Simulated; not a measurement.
# SiBBr: one candidate of a structure search, part 4 of 4

Where does this trial cell of SiBBr go when cell and atoms are let free, and does the end survive a random kick?

DFT PBE, scalar-relativistic, plane waves, PAW.

**9. Relaxation on the finer mesh (after the kick)**

File input.yaml:

```yaml
crystal:
  lattice:
    - [3.5643261641, 0.0, 0.0]
    - [1.781998549, 3.0914137958, 0.0]
    - [0.1050792995, 0.2750443357, 10.130629312]
  atoms:
    - { symbol: Si, position: [0.6742682675, 0.5613917926, 0.9037921832] }
    - { symbol: Si, position: [0.2293941495, 0.4383159522, 0.0963196687] }
    - { symbol: B, position: [0.5463419278, 0.7803839206, 0.1256050088] }
    - { symbol: B, position: [0.3353864625, 0.2194401003, 0.8743749795] }
    - { symbol: Br, position: [0.4151317769, 0.4028688771, 0.682521847] }
    - { symbol: Br, position: [0.7994774157, 0.5975993574, 0.3173863128] }
basis:
  ecutwfc: 420
kpoints:
  mp_grid: { grid: [10, 10, 4] }
hamiltonian:
  xc: pbe
scf:
  occupations: { method: gaussian, width: 0.02 }
output:
  forces: true
  stress: true
  eigenvalues: true
relax:
  adjacent_minimum: "off"
  f_tol: 0.01
  max_steps: 80
  cell: { stress_tol: 0.05 }
```

Run with:

```sh
> dft run input.yaml --threads 1 --pin off --max-ram 2048MiB --backend cpu --events-out ev --progress --plain --runs-dir out
```

Output:

```text
Warning: RAYON_NUM_THREADS=1 ignored (pool sized by the plan → 1); use --threads N
Engine: dft, aarch64-unknown-linux-gnu
Pseudopotentials: kind: paw
Pseudopotential: Si, paw, valence charge 4, recommended cutoff 420 eV (normal), Si.paw
Pseudopotential: B, paw, valence charge 3, recommended cutoff 420 eV (normal), B.paw
Pseudopotential: Br, paw, valence charge 7, recommended cutoff 420 eV (normal), Br.paw
Functional definition: PBE
  parameter kappa = 0.804
  parameter beta = 0.06672455060314922
  exchange = pbe_x(kappa = kappa, mu = beta*pi^2/3)
  correlation = pbe_c(beta = beta)
Crystal: 6 atoms, lattice volume = 111.627 Å³
Basis set: ecut = 420 eV, 2143 PW (Γ), exchange–correlation on 48×48×144 points (8 copies of the dense FFT grid, shifted against one another)
Bands: 20, of which v1, the nominal top of the filled ones, is band 14 counted from 1 (13 counted from 0)
Symmetry: 1 space group operations
Space group: P1 (ITA 1), of the structure as read, at distance tolerance 4.8e-5 Å
k-points: 204 of 400 (time reversal used)
Non-local potential: Si, projectors of the file, l = 0: 2, l = 1: 2, l = 2: 2
Non-local potential: B, projectors of the file, l = 0: 2, l = 1: 2, l = 2: 1
Non-local potential: Br, projectors of the file, l = 0: 2, l = 1: 2, l = 2: 2
PAW form: soft (Blöchl's): semilocal exchange-correlation on the pseudo side does not see the compensation charge
PAW one-centre angular grid: Si, 110 points (default); XC on 64 Gauss nodes
PAW one-centre angular grid: B, 110 points (default); XC on 64 Gauss nodes
PAW one-centre angular grid: Br, 110 points (default); XC on 64 Gauss nodes
Initial density: superposition of atomic densities (neutral atoms: chi_scale 0, normalization atom), corrected by the library's trained network
Initial wavefunctions: pseudopotential atomic-orbital guess
Functional: x = pbe(κ = 0.804, μ = 0.2195149727645171), c = pbe(β = 0.06672455060314922)
SCF iter   1: F=—  HF=-7149.444635 eV  |F-HF|=—  |Δ(HF+E_count)|=         —  Δρ=4.93e-3  dr2=5.56e-2  ethr=1.77e-3  ⟨swp⟩=8.3  Hψ=27911  notcnv=0
preconditioner: auto → Resta (q_TF=auto, 2.167 Å⁻¹)  ε∞=4.5  [insulator: Δε(μ)=0.815 eV  Ē_g=10.012 eV  σ=0.020 eV  W_gap=1.00  n_scr=24 (ndim 8)  ℏωp=18.6 eV  f_vac=0.035  D(μ)=0.00/eV (n_scr^D=0)  ε∞_Penn≈4.5]
SCF iter   2: F=—  HF=-7149.433993 eV  |F-HF|=—  |Δ(HF+E_count)|=   1.06e-2  Δρ=2.62e-3  dr2=1.16e-2  ethr=1.99e-4  ⟨swp⟩=2.0  Hψ=6719  notcnv=0  defer=335
SCF iter   3: F=—  HF=-7149.431979 eV  |F-HF|=—  |Δ(HF+E_count)|=   2.01e-3  Δρ=8.47e-4  dr2=1.60e-3  ethr=4.15e-5  ⟨swp⟩=2.3  Hψ=6586  notcnv=0  defer=338
SCF iter   4: F=—  HF=-7149.431830 eV  |F-HF|=—  |Δ(HF+E_count)|=   1.49e-4  Δρ=2.83e-4  dr2=1.47e-4  ethr=5.73e-6  ⟨swp⟩=2.6  Hψ=6286  notcnv=0  defer=338
SCF iter   5: F=—  HF=-7149.431884 eV  |F-HF|=—  |Δ(HF+E_count)|=   5.42e-5  Δρ=7.41e-5  dr2=1.47e-5  ethr=5.23e-7  ⟨swp⟩=2.2  Hψ=6594  notcnv=0  defer=338
SCF iter   6: F=—  HF=-7149.431942 eV  |F-HF|=—  |Δ(HF+E_count)|=   5.83e-5  Δρ=2.10e-5  dr2=8.08e-7  ethr=5.24e-8  ⟨swp⟩=2.2  Hψ=5954  notcnv=0  defer=338
SCF iter   7: F=-7149.431943 eV  HF=-7149.431943 eV  |F-HF|=5.05e-8  |Δ(HF+E_count)|=   9.12e-7  Δρ=5.03e-6  dr2=3.74e-8  ethr=3.57e-10  ⟨swp⟩=11.7  Hψ=25083  notcnv=0
SCF 1 converged in 7 iterations: F = -7149.431943 eV  dr2 = 3.74e-8
relax step   1: F+E_penalty+E_count = -7149.43194329 eV  Δ(F+E_penalty+E_count) = +0.000e0 eV  max|allowed force component| = 8.476e-3 eV/Å  Δτ_max = 0.0000 Å  P = +0.033 GPa  Ω = 111.627 Å³  (7 SCF iters, dr2 threshold 1.00e-7 eV, accepted)
Crystal: 6 atoms, lattice volume = 111.775 Å³
Basis set: ecut = 420 eV, 2145 PW (Γ), exchange–correlation on 48×48×144 points (8 copies of the dense FFT grid, shifted against one another)
Initial density: handed on by an earlier stage of this run
Initial wavefunctions: those handed on with the density
iter 1 solved again at ethr=1.35e-6 eV; its pass at ethr=3.10e-3 eV (dr2=3.78e-4 eV) is discarded
SCF iter   1: F=—  HF=-7149.431988 eV  |F-HF|=—  |Δ(HF+E_count)|=         —  Δρ=3.00e-4  dr2=4.03e-4  ethr=1.35e-6  ⟨swp⟩=2.9  Hψ=26332  notcnv=0
preconditioner: auto → Resta (q_TF=auto, 2.166 Å⁻¹)  ε∞=4.5  [insulator: Δε(μ)=0.740 eV  Ē_g=9.980 eV  σ=0.020 eV  W_gap=1.00  n_scr=24 (ndim 8)  ℏωp=18.6 eV  f_vac=0.044  D(μ)=0.00/eV (n_scr^D=0)  ε∞_Penn≈4.5]
SCF iter   2: F=—  HF=-7149.431923 eV  |F-HF|=—  |Δ(HF+E_count)|=   6.42e-5  Δρ=1.59e-4  dr2=2.31e-5  ethr=1.35e-6  ⟨swp⟩=2.1  Hψ=5135  notcnv=0
SCF iter   3: F=—  HF=-7149.431967 eV  |F-HF|=—  |Δ(HF+E_count)|=   4.39e-5  Δρ=7.01e-5  dr2=5.70e-6  ethr=8.24e-8  ⟨swp⟩=2.3  Hψ=6318  notcnv=0
SCF iter   4: F=—  HF=-7149.431967 eV  |F-HF|=—  |Δ(HF+E_count)|=   6.11e-7  Δρ=1.03e-5  dr2=1.43e-7  ethr=2.03e-8  ⟨swp⟩=2.5  Hψ=7054  notcnv=0
SCF iter   5: F=-7149.431967 eV  HF=-7149.431967 eV  |F-HF|=2.90e-9  |Δ(HF+E_count)|=   1.15e-7  Δρ=1.95e-6  dr2=1.20e-8  ethr=1.12e-10  ⟨swp⟩=7.2  Hψ=20839  notcnv=0
SCF 2 converged in 5 iterations: F = -7149.431967 eV  dr2 = 1.20e-8
relax step   2: F+E_penalty+E_count = -7149.43196673 eV  Δ(F+E_penalty+E_count) = -2.344e-5 eV  max|allowed force component| = 2.804e-3 eV/Å  Δτ_max = 0.0042 Å  P = +0.014 GPa  Ω = 111.775 Å³  energy of the carried Pulay correction = -5.181e-5 eV  (5 SCF iters, dr2 threshold 3.15e-8 eV, accepted)
Crystal: 6 atoms, lattice volume = 112.117 Å³
Basis set: ecut = 420 eV, 2153 PW (Γ), exchange–correlation on 48×48×144 points (8 copies of the dense FFT grid, shifted against one another)
iter 1 solved again at ethr=7.20e-6 eV; its pass at ethr=3.10e-3 eV (dr2=2.02e-3 eV) is discarded
SCF iter   1: F=—  HF=-7149.432270 eV  |F-HF|=—  |Δ(HF+E_count)|=         —  Δρ=7.50e-4  dr2=2.13e-3  ethr=7.20e-6  ⟨swp⟩=2.9  Hψ=26633  notcnv=0
preconditioner: auto → Resta (q_TF=auto, 2.165 Å⁻¹)  ε∞=4.5  [insulator: Δε(μ)=0.738 eV  Ē_g=9.980 eV  σ=0.020 eV  W_gap=1.00  n_scr=24 (ndim 8)  ℏωp=18.6 eV  f_vac=0.048  D(μ)=0.00/eV (n_scr^D=0)  ε∞_Penn≈4.5]
SCF iter   2: F=—  HF=-7149.431905 eV  |F-HF|=—  |Δ(HF+E_count)|=   3.65e-4  Δρ=3.98e-4  dr2=1.49e-4  ethr=7.20e-6  ⟨swp⟩=2.3  Hψ=5465  notcnv=0
SCF iter   3: F=—  HF=-7149.431874 eV  |F-HF|=—  |Δ(HF+E_count)|=   3.06e-5  Δρ=1.63e-4  dr2=3.30e-5  ethr=5.33e-7  ⟨swp⟩=2.3  Hψ=6161  notcnv=0
SCF iter   4: F=—  HF=-7149.431928 eV  |F-HF|=—  |Δ(HF+E_count)|=   5.40e-5  Δρ=2.65e-5  dr2=1.18e-6  ethr=1.18e-7  ⟨swp⟩=2.6  Hψ=7086  notcnv=0
SCF iter   5: F=—  HF=-7149.431930 eV  |F-HF|=—  |Δ(HF+E_count)|=   1.10e-6  Δρ=5.58e-6  dr2=7.06e-8  ethr=4.20e-9  ⟨swp⟩=2.2  Hψ=6606  notcnv=0
SCF iter   6: F=—  HF=-7149.431930 eV  |F-HF|=—  |Δ(HF+E_count)|=   9.26e-8  Δρ=1.60e-6  dr2=6.21e-9  ethr=2.52e-10  ⟨swp⟩=2.0  Hψ=6785  notcnv=0
SCF iter   7: F=—  HF=-7149.431930 eV  |F-HF|=—  |Δ(HF+E_count)|=   7.02e-9  Δρ=6.20e-7  dr2=1.76e-9  ethr=2.22e-11  ⟨swp⟩=2.1  Hψ=6184  notcnv=0
SCF iter   8: F=—  HF=-7149.431930 eV  |F-HF|=—  |Δ(HF+E_count)|=  2.39e-10  Δρ=1.92e-7  dr2=7.94e-11  ethr=6.29e-12  ⟨swp⟩=2.4  Hψ=6033  notcnv=0
SCF iter   9: F=-7149.431930 eV  HF=-7149.431930 eV  |F-HF|=9.09e-13  |Δ(HF+E_count)|=  7.82e-11  Δρ=6.93e-8  dr2=8.53e-12  ethr=1.00e-12  ⟨swp⟩=5.1  Hψ=15869  notcnv=0
SCF 3 converged in 9 iterations: F = -7149.431930 eV  dr2 = 8.53e-12
relax step   3: F+E_penalty+E_count = -7149.43192970 eV  Δ(F+E_penalty+E_count) = +3.702e-5 eV  max|allowed force component| = 6.687e-3 eV/Å  Δτ_max = 0.0105 Å  P = -0.004 GPa  Ω = 112.117 Å³  energy of the carried Pulay correction = -1.709e-4 eV  (9 SCF iters, accepted)
Crystal: 6 atoms, lattice volume = 112.464 Å³
Basis set: ecut = 420 eV, 2159 PW (Γ), exchange–correlation on 48×48×144 points (8 copies of the dense FFT grid, shifted against one another)
iter 1 solved again at ethr=7.17e-6 eV; its pass at ethr=3.10e-3 eV (dr2=2.01e-3 eV) is discarded
SCF iter   1: F=—  HF=-7149.432188 eV  |F-HF|=—  |Δ(HF+E_count)|=         —  Δρ=7.84e-4  dr2=2.12e-3  ethr=7.17e-6  ⟨swp⟩=2.7  Hψ=26801  notcnv=0
preconditioner: auto → Resta (q_TF=auto, 2.164 Å⁻¹)  ε∞=4.4  [insulator: Δε(μ)=0.736 eV  Ē_g=9.979 eV  σ=0.020 eV  W_gap=1.00  n_scr=24 (ndim 8)  ℏωp=18.5 eV  f_vac=0.052  D(μ)=0.00/eV (n_scr^D=0)  ε∞_Penn≈4.4]
SCF iter   2: F=—  HF=-7149.431823 eV  |F-HF|=—  |Δ(HF+E_count)|=   3.65e-4  Δρ=4.21e-4  dr2=1.64e-4  ethr=7.17e-6  ⟨swp⟩=2.3  Hψ=5681  notcnv=0
SCF iter   3: F=—  HF=-7149.431789 eV  |F-HF|=—  |Δ(HF+E_count)|=   3.34e-5  Δρ=1.66e-4  dr2=3.52e-5  ethr=5.87e-7  ⟨swp⟩=2.2  Hψ=6067  notcnv=0
SCF iter   4: F=—  HF=-7149.431852 eV  |F-HF|=—  |Δ(HF+E_count)|=   6.28e-5  Δρ=2.77e-5  dr2=1.34e-6  ethr=1.26e-7  ⟨swp⟩=2.6  Hψ=7061  notcnv=0
SCF iter   5: F=—  HF=-7149.431852 eV  |F-HF|=—  |Δ(HF+E_count)|=   1.99e-7  Δρ=5.91e-6  dr2=7.97e-8  ethr=4.78e-9  ⟨swp⟩=2.2  Hψ=6557  notcnv=0
SCF iter   6: F=—  HF=-7149.431853 eV  |F-HF|=—  |Δ(HF+E_count)|=   1.04e-7  Δρ=1.71e-6  dr2=7.36e-9  ethr=2.84e-10  ⟨swp⟩=2.0  Hψ=6783  notcnv=0
SCF iter   7: F=—  HF=-7149.431853 eV  |F-HF|=—  |Δ(HF+E_count)|=   7.50e-9  Δρ=6.78e-7  dr2=2.12e-9  ethr=2.63e-11  ⟨swp⟩=2.1  Hψ=6115  notcnv=0
SCF iter   8: F=—  HF=-7149.431853 eV  |F-HF|=—  |Δ(HF+E_count)|=  2.56e-10  Δρ=2.01e-7  dr2=8.37e-11  ethr=7.58e-12  ⟨swp⟩=2.5  Hψ=6098  notcnv=0
SCF iter   9: F=-7149.431853 eV  HF=-7149.431853 eV  |F-HF|=1.82e-12  |Δ(HF+E_count)|=  9.19e-11  Δρ=7.16e-8  dr2=9.09e-12  ethr=1.00e-12  ⟨swp⟩=5.1  Hψ=15896  notcnv=0
SCF 4 converged in 9 iterations: F = -7149.431853 eV  dr2 = 9.09e-12
relax step   4: F+E_penalty+E_count = -7149.43185259 eV  Δ(F+E_penalty+E_count) = +7.712e-5 eV  max|allowed force component| = 4.524e-3 eV/Å  Δτ_max = 0.0116 Å  P = -0.008 GPa  Ω = 112.464 Å³  energy of the carried Pulay correction = -2.912e-4 eV  (9 SCF iters, accepted)
Initial wavefunctions: pseudopotential atomic-orbital guess (no wavefunctions were taken with the density)
iter 1 solved again at ethr=3.94e-6 eV; its pass at ethr=3.10e-3 eV (dr2=1.10e-3 eV) is discarded
SCF iter   1: F=—  HF=-7149.432096 eV  |F-HF|=—  |Δ(HF+E_count)|=         —  Δρ=1.51e-5  dr2=7.61e-8  ethr=3.94e-6  ⟨swp⟩=3.0  Hψ=37621  notcnv=0
eigensolver tolerance schedule: the retry pair's looser diagonalisation over-reported the residual by 14484.22 of it (diagonalisation noise at an unbounded share of the residual, at the tolerance the schedule requests for it); recorded, not acted on — ethr = c·dr2/N_el stays at c = 1.0e-1
preconditioner: auto → Resta (q_TF=auto, 2.164 Å⁻¹)  ε∞=4.5  [insulator: Δε(μ)=0.738 eV  Ē_g=9.973 eV  σ=0.020 eV  W_gap=1.00  n_scr=24 (ndim 8)  ℏωp=18.5 eV  f_vac=0.051  D(μ)=0.00/eV (n_scr^D=0)  ε∞_Penn≈4.5]
SCF iter   2: F=—  HF=-7149.432167 eV  |F-HF|=—  |Δ(HF+E_count)|=   7.04e-5  Δρ=8.77e-6  dr2=2.89e-8  ethr=2.72e-10  ⟨swp⟩=4.3  Hψ=12536  notcnv=0
SCF iter   3: F=—  HF=-7149.432167 eV  |F-HF|=—  |Δ(HF+E_count)|=   4.46e-8  Δρ=6.08e-6  dr2=1.12e-8  ethr=1.03e-10  ⟨swp⟩=1.1  Hψ=4254  notcnv=0
SCF iter   4: F=—  HF=-7149.432167 eV  |F-HF|=—  |Δ(HF+E_count)|=   4.83e-8  Δρ=6.31e-7  dr2=3.19e-10  ethr=4.00e-11  ⟨swp⟩=2.0  Hψ=6936  notcnv=0
SCF iter   5: F=—  HF=-7149.432167 eV  |F-HF|=—  |Δ(HF+E_count)|=  5.07e-10  Δρ=3.91e-7  dr2=1.33e-10  ethr=1.00e-12  ⟨swp⟩=6.1  Hψ=18052  notcnv=0
SCF iter   6: F=-7149.432167 eV  HF=-7149.432167 eV  |F-HF|=1.73e-11  |Δ(HF+E_count)|=  3.37e-11  Δρ=1.94e-7  dr2=2.80e-11  ethr=1.00e-12  ⟨swp⟩=5.0  Hψ=15512  notcnv=0
SCF 5 converged in 6 iterations: F = -7149.432167 eV  dr2 = 2.80e-11
relax step   5: F+E_penalty+E_count = -7149.43216682 eV  Δ(F+E_penalty+E_count) = -3.142e-4 eV  max|allowed force component| = 4.522e-3 eV/Å  Δτ_max = 0.0000 Å  P = -0.006 GPa  Ω = 112.464 Å³  stress off target by 1.09e-2 GPa  SCF on the basis re-selected at this cell (its energy is not comparable with the rows above)  (6 SCF iters)
basis re-selected at this cell: Δ(F+E_penalty+E_count) = -3.142e-4 eV, ΔP = +0.003 GPa vs the last step (what re-selecting the basis moved, of the pressure what is left beyond the Pulay correction that the steps carried, after the strain that the cell walked since its last selection, with what the two solves' SCF thresholds leave and, on support functions, any second-order correction that the steps lacked; it is no measure of the basis error at this ecutwfc). This SCF's stress stands 1.09e-2 GPa from its target on what of the cell is left free (relax.cell.stress_tol is 5.00e-2 GPa) and its largest allowed force component is 4.52e-3 eV/Å (relax.f_tol is 1.00e-2 eV/Å): within both
SCF converged after 6 iterations
Free energy (F): -7149.432167 eV
Harris-Foulkes:  -7149.432167 eV  (|F-HF|=1.73e-11)
Internal energy: -7149.432167 eV  (E = F + TS)
E sigma→0 (E₀):  -7149.432167 eV
Fermi energy:    5.594161 eV
--- Per-component energies (eV) ---
  E_band       = -16.337880
  E_kinetic    = 442.255751
  E_local      = -725.673327  (includes V_loc(G=0)·N_el)
  E_nonlocal   = 214.772938
  E_hartree    = 230.479291
  E_xc         = -702.315258
  E_vxc        = -375.384458  (∫ρ·V_xc dr)
  E_paw        = -5675.749151  (= ΣΔE_a)
  E_vpaw       = -33.267384  (= ΣTr[D̂ρ^β])
  E_aug_tail   = 0.000007  (compensation charges beyond the density's cutoff)
  E_ewald      = -933.202419
  E_smearing   = -0.000000  (= −TS)
  E_closure    = 0.000000  (closes the sum)
  Σ components = -7149.432167   (vs F -7149.432167, Δ=0.00e0)
--- Forces (eV/Å), atoms counted from 1 ---
  atom   1  Si     0.00023330    -0.00452219    -0.00140367
  atom   2  Si     0.00156241     0.00368946     0.00241604
  atom   3  B      0.00062889    -0.00379372     0.00073737
  atom   4  B     -0.00070608     0.00315289    -0.00044267
  atom   5  Br    -0.00147058    -0.00044705     0.00178280
  atom   6  Br    -0.00025010     0.00192055    -0.00308974
  max |Σ_I F_I| component: 2.15e-6 eV/Å
--- Stress (GPa, compression-positive) ---
       -0.008595       0.002657      -0.000338
        0.002657       0.001076       0.003369
       -0.000338       0.003369      -0.009240
  P = ⅓ Tr σ = -0.0056 GPa (-0.056 kbar)
--- Band table (eV; the first three rows and the last of 204) ---
  k-point 0: bands = ["-10.6051", "-10.4911", "-6.8814", "-3.7613", "-0.6544", "2.2167", "3.2405", "3.4170", "3.6431", "3.8422", "4.2679", "4.5338", "4.7997", "5.1824", "6.6662", "8.3026", "9.3035", "9.8837", "9.9683", "10.1873"]
  k-point 1: bands = ["-10.5896", "-10.5082", "-6.8700", "-3.8099", "-0.5002", "1.9872", "3.2488", "3.4183", "3.6410", "3.8381", "4.2786", "4.4935", "4.7975", "5.2050", "7.0274", "8.2856", "9.2514", "9.8445", "10.0064", "10.1786"]
  k-point 2: bands = ["-10.5584", "-10.5411", "-6.8584", "-3.8568", "-0.3259", "1.7465", "3.2602", "3.4121", "3.6398", "3.8348", "4.2899", "4.4612", "4.8019", "5.2147", "7.4822", "8.2294", "9.1409", "9.8015", "10.1062", "10.1891"]
  k-point 203: bands = ["-9.8619", "-9.7956", "-4.4396", "-3.2784", "-1.9950", "-1.1450", "0.2470", "1.0459", "1.9196", "2.5626", "2.7353", "3.3106", "3.6598", "4.3937", "6.9799", "7.7290", "8.3633", "8.5155", "11.0899", "11.7660"]
--- Relaxed structure (4 steps of the walk, 4 accepted, 1 SCFs on fresh bases) ---
  F+E_penalty+E_count = -7149.43216682 eV   max|allowed force component| = 4.522e-3 eV/Å   (the final SCF, on the basis selected at the relaxed cell)
  cell:  # Å, volume = 112.4640 Å³
    - [3.5639023908576353, -3.756207426342864e-6, -0.006332650072893087]
    - [1.781783424104254, 3.0916047438653234, -0.005913532170389257]
    - [0.08706767811227806, 0.26605776612718646, 10.206735894409073]
  atoms:
    - { symbol: Si, position: [0.6731862546716112, 0.5611951943933355, 0.9045086480795583] }
    - { symbol: Si, position: [0.2302269459214166, 0.43885208875668247, 0.09550788541101517] }
    - { symbol: B, position: [0.5474089354168583, 0.7813080347687946, 0.12479545511289475] }
    - { symbol: B, position: [0.3341093826256871, 0.21875916358851558, 0.8752117691600638] }
    - { symbol: Br, position: [0.413377443942593, 0.40073335106422114, 0.6848135228477116] }
    - { symbol: Br, position: [0.801691037321834, 0.5991521676284504, 0.31516271938875584] }
```

It took 4.4 min on 1 thread of Arm Neoverse V1, shared host; peak memory 0.65 GiB.

Relaxation path:

| step | E - E(step 1) (eV/cell) | largest force component (eV/Å) | pressure (GPa) | volume (Å³) |
| --- | --- | --- | --- | --- |
| 1 | 0.0000 | 0.0085 | 0.03 | 111.63 |
| 2 | 0.0000 | 0.0028 | 0.01 | 111.78 |
| 3 | 0.0000 | 0.0067 | 0.00 | 112.12 |
| 4 | 0.0001 | 0.0045 | -0.01 | 112.46 |
| 5 | -0.0002 | 0.0045 | -0.01 | 112.46 |

Step 1 is the start. Step 5 repeats the geometry before it on a plane-wave basis chosen anew for that cell, so its energy need not be comparable with the rows above.

|  | before | after | change |
| --- | --- | --- | --- |
| a (Å) | 3.564 | 3.564 | 0.0 % |
| b (Å) | 3.568 | 3.568 | 0.0 % |
| c (Å) | 10.135 | 10.211 | +0.7 % |
| α (°) | 88.36 | 88.56 | +0.2 % |
| β (°) | 89.41 | 89.61 | +0.2 % |
| volume (Å³/atom) | 18.60 | 18.74 | +0.7 % |
| shortest distance (Å) | 2.048 | 2.048 | 0.0 % |
| space group (0.01 Å) | P1 | P1 | same |

**10. Summary of results**

This closing draws on all 4 parts. Changes of volume or cell count from the first structure of part 1.

| quantity | value |
| --- | --- |
| symmetry at the first end (tolerance 0.05 Å) | space group P-3m1 (No. 164) |
| conventional cell | a = 3.527 Å, b = 3.527 Å, c = 10.232 Å, α = 90.00°, β = 90.00°, γ = 120.00° |
| volume | 18.37 Å³/atom |
| energy over the elements | +0.18 eV/atom |
| gap on the mesh | none (metal) |
| after the kick | space group P1 (No. 1), 18.74 Å³/atom, gap on the mesh 0.74 eV |
| energy gained by the kick | 122 meV/atom |

In words: The space group P-3m1 (No. 164) is kept, and the volume per atom grows by 6.7 % from the first guess. With a positive formation energy it can't be a ground state. The first end is not the local ground state: the kicked cell settles 122 meV/atom lower. The final runs have no spin polarisation, so no magnetic state was tried and one may lie lower. Where a structure here is layered, its layers are held mostly by dispersion, which this level lacks, so their spacing and the stiffness across them are unreliable there.
